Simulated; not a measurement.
**MgTl (Pm-3m): equation of state with a fit in Python**

Where is the equilibrium volume of MgTl (Pm-3m), and how stiff is it? A script is to give an equation of state with a fit; the system is MgTl (Pm-3m).

Program: an electronic-structure code, driven from Python. Level of theory: DFT r2SCAN, plane waves, PAW. These are calculated values, not measurements.

## 1. The structure

The structure is cubic, space group Pm-3m (No. 221). The conventional cell has a = 3.628 Å, b = 3.628 Å, c = 3.628 Å, α = 90.00°, β = 90.00°, γ = 90.00°. Around Mg (site symmetry m-3m) lie 8 Tl at 3.14 Å. Around Tl (site symmetry m-3m) lie 8 Mg at 3.14 Å.

The script holds or builds the structure itself.

## 2. The code

run_eos.py reads:

```python
"""Bulk modulus of MgTl from an E(V) curve."""

import dft as az
import numpy as np
from scipy.optimize import curve_fit

VECTORS = np.array([
    [3.628, 0.0, 0.0],
    [0.0, 3.628, 0.0],
    [0.0, 0.0, 3.628],
])
SITES = [
    ("Mg", (0.0, 0.0, 0.0)),
    ("Tl", (0.5, 0.5, 0.5)),
]


def build(cell):
    crystal = az.Crystal(lattice=az.Lattice.of(cell))
    for symbol, position in SITES:
        crystal = crystal.atom(symbol, position)
    return crystal

def vinet(v, e0, v0, b0, b1):
    eta = (v / v0) ** (1 / 3)
    return e0 + 2 * b0 * v0 / (b1 - 1) ** 2 * (2 - (5 + 3 * b1 * (eta - 1) - 3 * eta) * np.exp(-1.5 * (b1 - 1) * (eta - 1)))


def main() -> None:
    # scale the volume, keep shape and fractions
    volumes, energies = [], []
    for scale in np.linspace(0.88, 1.12, 7):
        cell = VECTORS * scale ** (1 / 3)
        setup = (
            build(cell).calculation()
            .functional("r2SCAN")
            .accuracy("medium")
            .scf(tolerance=1e-09)
            .basis(550, xc_grid=2)
            .occupations(az.OccupationsMethod.GAUSSIAN, width=0.15)
            .mixing("anderson", beta=0.2)
            .kpoints(6, 6, 6)
        )
        summary = setup.run(threads=1, pin="off").report
        volumes.append(abs(np.linalg.det(cell)) / len(SITES))
        energies.append(summary["free_energy_ev"] / len(SITES))
        print(f"V = {volumes[-1]:8.4f} A^3/atom  F = {energies[-1]:.5f} eV/atom")

    guess = (min(energies), volumes[int(np.argmin(energies))], 0.5, 4.5)
    (e0, v0, b0, b1), _ = curve_fit(vinet, np.array(volumes), np.array(energies), p0=guess, maxfev=20000)
    print(f"Vinet fit: V0 = {v0:.4f} A^3/atom, B0 = {160.21766 * b0:.1f} GPa, B1 = {b1:.2f}")
    print("largest residual", round(1000 * float(np.abs(vinet(np.array(volumes), e0, v0, b0, b1) - energies).max()), 3), "meV/atom")


if __name__ == "__main__":
    main()
```

## 3. The input behind the calls

The engine receives this input (first run):

```yaml
crystal:
  lattice:
    - [3.476654248284756, 0.0, 0.0]
    - [0.0, 3.476654248284756, 0.0]
    - [0.0, 0.0, 3.476654248284756]
  atoms:
    - { symbol: Mg, position: [0.0, 0.0, 0.0] }
    - { symbol: Tl, position: [0.5, 0.5, 0.5] }
accuracy: medium
basis:
  ecutwfc: 550.0
  xc_grid: 2
kpoints:
  mp_grid:
    grid: [6, 6, 6]
hamiltonian:
  xc: r2scan
scf:
  convergence:
    dr2_threshold: 1.0e-09
  mixing:
    algorithm: anderson
    beta: 0.2
  occupations:
    method: gaussian
    width: 0.15
```

## 4. Running it

Run with:

```console
> python run_eos.py
```

Output:

```text
V =  21.0114 A^3/atom  F = -6692.46391 eV/atom
V =  21.9664 A^3/atom  F = -6692.49996 eV/atom
V =  22.9215 A^3/atom  F = -6692.52121 eV/atom
V =  23.8766 A^3/atom  F = -6692.53035 eV/atom
V =  24.8316 A^3/atom  F = -6692.52945 eV/atom
V =  25.7867 A^3/atom  F = -6692.52044 eV/atom
V =  26.7418 A^3/atom  F = -6692.50520 eV/atom
Vinet fit: V0 = 24.2569 A^3/atom, B0 = 38.7 GPa, B1 = 4.25
largest residual 0.112 meV/atom
```

It took 21 s on 1 thread of Arm Neoverse V1, shared host; peak memory 0.42 GiB.

## 5. What changed from run to run

The engine's inputs for some of the other runs:

Run 4, against run 1:

```diff
@@ -3,3 +3,3 @@
-    - [3.476654248284756, 0.0, 0.0]
-    - [0.0, 3.476654248284756, 0.0]
-    - [0.0, 0.0, 3.476654248284756]
+    - [3.628, 0.0, 0.0]
+    - [0.0, 3.628, 0.0]
+    - [0.0, 0.0, 3.628]
```

Run 5, against run 1:

```diff
@@ -3,3 +3,3 @@
-    - [3.476654248284756, 0.0, 0.0]
-    - [0.0, 3.476654248284756, 0.0]
-    - [0.0, 0.0, 3.476654248284756]
+    - [3.675742317059603, 0.0, 0.0]
+    - [0.0, 3.675742317059603, 0.0]
+    - [0.0, 0.0, 3.675742317059603]
```

Run 7, against run 1:

```diff
@@ -3,3 +3,3 @@
-    - [3.476654248284756, 0.0, 0.0]
-    - [0.0, 3.476654248284756, 0.0]
-    - [0.0, 0.0, 3.476654248284756]
+    - [3.767673720303161, 0.0, 0.0]
+    - [0.0, 3.767673720303161, 0.0]
+    - [0.0, 0.0, 3.767673720303161]
```

Lines on the test bed's own set-up are left out of the output.

## 6. What each run gave

The 7 runs, in the order started:

| run | volume (Å³/atom) | energy from run 4 (meV/atom) | SCF cycles | CPU time (s) |
| --- | --- | --- | --- | --- |
| 1 | 21.011 | 66.44 | 11 | 2.8 |
| 2 | 21.966 | 30.39 | 11 | 2.5 |
| 3 | 22.922 | 9.14 | 11 | 2.6 |
| 4 | 23.877 | 0.00 | 11 | 2.6 |
| 5 | 24.832 | 0.89 | 10 | 2.6 |
| 6 | 25.787 | 9.91 | 10 | 2.6 |
| 7 | 26.742 | 25.14 | 12 | 3.2 |

Energies are free energies F = E - TS of the smeared occupations. 

## 7. Outcome

| quantity | value |
| --- | --- |
| runs compared | 7 |
| range of energy | 66.44 meV/atom |
| lowest point, volume (Å³/atom) | 23.877 |
| equilibrium volume (fit) | 24.26 Å³/atom |
| bulk modulus (fit) | 39 GPa |

In words: A third-order Birch-Murnaghan fit through the 7 points (the script's own form differs a little) has its minimum at 24.26 Å³ an atom, 1.6 % above the typed cell, with a bulk modulus of 39 GPa. From that minimum the energy rises by 67.1 meV an atom on the compressed side and 25.8 meV on the expanded side. The mesh is modest for a metal, so energies can be off by several to tens of meV an atom and pressures by half a GPa or more; differences at equal mesh fare better. Spin-orbit coupling, which matters for elements this heavy, is left out.
